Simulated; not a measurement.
**BSiGe (quartet): from a generated start to a stationary point**

Where does this start of BSiGe (quartet) end when it is relaxed?

Method: UKS PBE0/def2-TZVP; program: unnamed code, Gaussian basis.

## (1) Starting geometry

3 atoms, charge 0, spin multiplicity 4.

Atoms are counted from 1 here; the program's logs count them from 0.

Bond lengths: B1–Si2 1.811 Å, Si2–Ge3 2.253 Å. Angles: B1–Si2–Ge3 180.0°.

The start was built by rule and, where that kept it together, relaxed with GFN2-xTB. Sticks and bond lists go by distance. No spin-orbit coupling is included. 

## (2) The run

in.yaml

```yaml
crystal:
  periodic: [false, false, false]
  atoms:
    - {symbol: B, position_ang: [0.000000, 0.000000, -1.958166]}
    - {symbol: Si, position_ang: [0.000000, 0.000000, -0.147444]}
    - {symbol: Ge, position_ang: [0.000000, 0.000000, 2.105610]}
basis:
  gaussian: {orbitals: def2-TZVP}
magnetization: {spin_polarized: true, initial_magnetization: 3}
hamiltonian: {xc: pbe0}
relax: {f_tol: 0.004, max_steps: 80}
```

The run is started by

```console
dft run in.yaml --threads 1 --pin off --events-out ev --progress --plain --max-ram 2176MiB
```

The program printed:

```text
Functional definition: PBE0
  name "PBE0"
  cite "Adamo & Barone, J. Chem. Phys. 110, 6158 (1999) doi:10.1063/1.478522"
  cite "Perdew, Burke & Ernzerhof, Phys. Rev. Lett. 77, 3865 (1996) doi:10.1103/PhysRevLett.77.3865"
  parent pbe
  parameter a = 0.25
  parameter kappa = 0.804
  parameter beta = 0.06672455060314922
  exchange = (1 - a)*pbe_x(kappa = kappa, mu = beta*pi^2/3) + a*exact_x
  correlation = pbe_c(beta = beta)
838 factors; their error is unknown
mean field evaluation 1: about -65049.8574 eV, gradient 2.3e1 eV
mean field evaluation 2: about -65023.8613 eV, gradient 5.4e1 eV
mean field evaluation 4: about -65053.9799 eV, gradient 3.2e0 eV
mean field evaluation 8: about -65054.0741 eV, gradient 1.5e-1 eV
mean field evaluation 16: about -65054.3832 eV, gradient 3.9e-3 eV
mean field evaluation 32: about -65054.3830 eV, gradient 1.1e-1 eV
mean field evaluation 64: about -65053.6461 eV, gradient 4.1e0 eV
mean field -65054.72080163 eV, -2390.7168937863 hartree, gradient 2.0e-5 eV, S^2 3.955255; 6 other end points of the search recorded, 0 dependent functions left out
the calculation of the forces begins
reference -65054.72082667 eV, -2390.7168947067 hartree; 27, 24 occupied and 89, 92 virtual orbitals, 838 factors
relax step   1: F+E_penalty+E_count = -65054.72080163 eV  Δ(F+E_penalty+E_count) = +0.000e0 eV  max|allowed force component| = 9.977e-1 eV/Å  Δτ_max = 0.0000 Å  (249 SCF iters, accepted)
these checks for a lower state are left out or cut short: starts, cluster_reference, orbital_swaps, neighbouring_geometries, increment
838 factors; their error is unknown
mean field -65054.75139238 eV, -2390.7180179759 hartree, gradient 1.2e-5 eV, S^2 3.975349; 0 other end points of the search recorded, 0 dependent functions left out
the calculation of the forces begins
reference -65054.75141754 eV, -2390.7180189003 hartree; 27, 24 occupied and 89, 92 virtual orbitals, 838 factors
relax step   2: F+E_penalty+E_count = -65054.75139238 eV  Δ(F+E_penalty+E_count) = -3.059e-2 eV  max|allowed force component| = 4.045e-1 eV/Å  Δτ_max = 0.0344 Å  (51 SCF iters, accepted)
these checks for a lower state are left out or cut short: starts, cluster_reference, orbital_swaps, neighbouring_geometries, increment
838 factors; their error is unknown
mean field -65054.75560262 eV, -2390.7181726990 hartree, gradient 2.5e-5 eV, S^2 3.980700; 0 other end points of the search recorded, 0 dependent functions left out
the calculation of the forces begins
reference -65054.75562782 eV, -2390.7181736252 hartree; 27, 24 occupied and 89, 92 virtual orbitals, 838 factors
relax step   3: F+E_penalty+E_count = -65054.75560262 eV  Δ(F+E_penalty+E_count) = -4.210e-3 eV  max|allowed force component| = 5.403e-2 eV/Å  Δτ_max = 0.0144 Å  (50 SCF iters, accepted)
these checks for a lower state are left out or cut short: starts, cluster_reference, orbital_swaps, neighbouring_geometries, increment
838 factors; their error is unknown
mean field -65054.75565898 eV, -2390.7181747706 hartree, gradient 2.1e-5 eV, S^2 3.980259; 0 other end points of the search recorded, 0 dependent functions left out
the calculation of the forces begins
reference -65054.75568419 eV, -2390.7181756968 hartree; 27, 24 occupied and 89, 92 virtual orbitals, 838 factors
relax step   4: F+E_penalty+E_count = -65054.75565898 eV  Δ(F+E_penalty+E_count) = -5.637e-5 eV  max|allowed force component| = 5.103e-3 eV/Å  Δτ_max = 0.0011 Å  (42 SCF iters, accepted)
these checks for a lower state are left out or cut short: starts, cluster_reference, orbital_swaps, neighbouring_geometries, increment
838 factors; their error is unknown
mean field evaluation 96: about -65054.7557 eV, gradient 1.4e-5 eV
mean field -65054.75565958 eV, -2390.7181747924 hartree, gradient 1.4e-5 eV, S^2 3.980099; 0 other end points of the search recorded, 0 dependent functions left out
the calculation of the forces begins
reference -65054.75568478 eV, -2390.7181757186 hartree; 27, 24 occupied and 89, 92 virtual orbitals, 838 factors
relax step   5: F+E_penalty+E_count = -65054.75565958 eV  Δ(F+E_penalty+E_count) = -5.942e-7 eV  max|allowed force component| = 5.389e-5 eV/Å  Δτ_max = 0.0002 Å  (35 SCF iters, accepted)
838 factors; their error is unknown
mean field evaluation 128: about -65054.4281 eV, gradient 1.3e-5 eV
mean field evaluation 160: about -65054.6973 eV, gradient 3.5e-1 eV
mean field -65054.75565958 eV, -2390.7181747924 hartree, gradient 1.4e-5 eV, S^2 3.980099; 7 other end points of the search recorded, 0 dependent functions left out
the calculation of the forces begins
reference -65054.75568478 eV, -2390.7181757186 hartree; 27, 24 occupied and 89, 92 virtual orbitals, 838 factors
Total energy: -65054.75568478 eV, -2390.7181757186 hartree
Atom 0 at    -0.000000     0.000000    -2.002719 Å, force     0.000000     0.000000    -0.000026 eV/Å
Atom 1 at     0.000000    -0.000000    -0.149050 Å, force    -0.000000    -0.000000    -0.000028 eV/Å
Atom 2 at    -0.000000     0.000000     2.151770 Å, force     0.000000     0.000000     0.000054 eV/Å
Dipole moment:    -0.000000    -0.000000     0.204617 e Å
```

Run time: 2.1 min. Hardware: 1 thread of Arm Neoverse N1, shared host; peak memory 0.29 GiB.

Relaxation path:

| step | energy from step 1 (eV) | largest force component (eV/Å) |
| --- | --- | --- |
| 1 | 0.0000 | 0.9977 |
| 2 | -0.0306 | 0.4045 |
| 3 | -0.0348 | 0.0540 |
| 4 | -0.0349 | 0.0051 |
| 5 | -0.0349 | 0.0001 |

Bond lengths before and after, largest changes first:

| bond | before (Å) | after (Å) | change (Å) |
| --- | --- | --- | --- |
| Si2–Ge3 | 2.253 | 2.301 | +0.048 |
| B1–Si2 | 1.811 | 1.854 | +0.043 |

Mulliken charges at the end point, from the report:

```csv
atom,value (e)
B1,-0.01
Si2,0.01
Ge3,0.00
```

At the end: Bond lengths: B1–Si2 1.854 Å, Si2–Ge3 2.301 Å. Angles: B1–Si2–Ge3 180.0°.

## (3) Summary of results

```
                  quantity           value
                     steps               5
             energy gained        0.035 eV
shift from the start (rms)         0.037 Å
              total energy  -65054.7557 eV
             dipole moment          0.98 D
                      ⟨S²⟩           3.980
```

**Reading.** The bonds of the start are those of the end. Si2–Ge3 went from 2.253 to 2.301 Å. The determinant is spin-contaminated (excess 0.23). No vibrations were run, so this is a stationary point, not a proven minimum, and this spin need not be the ground state's.
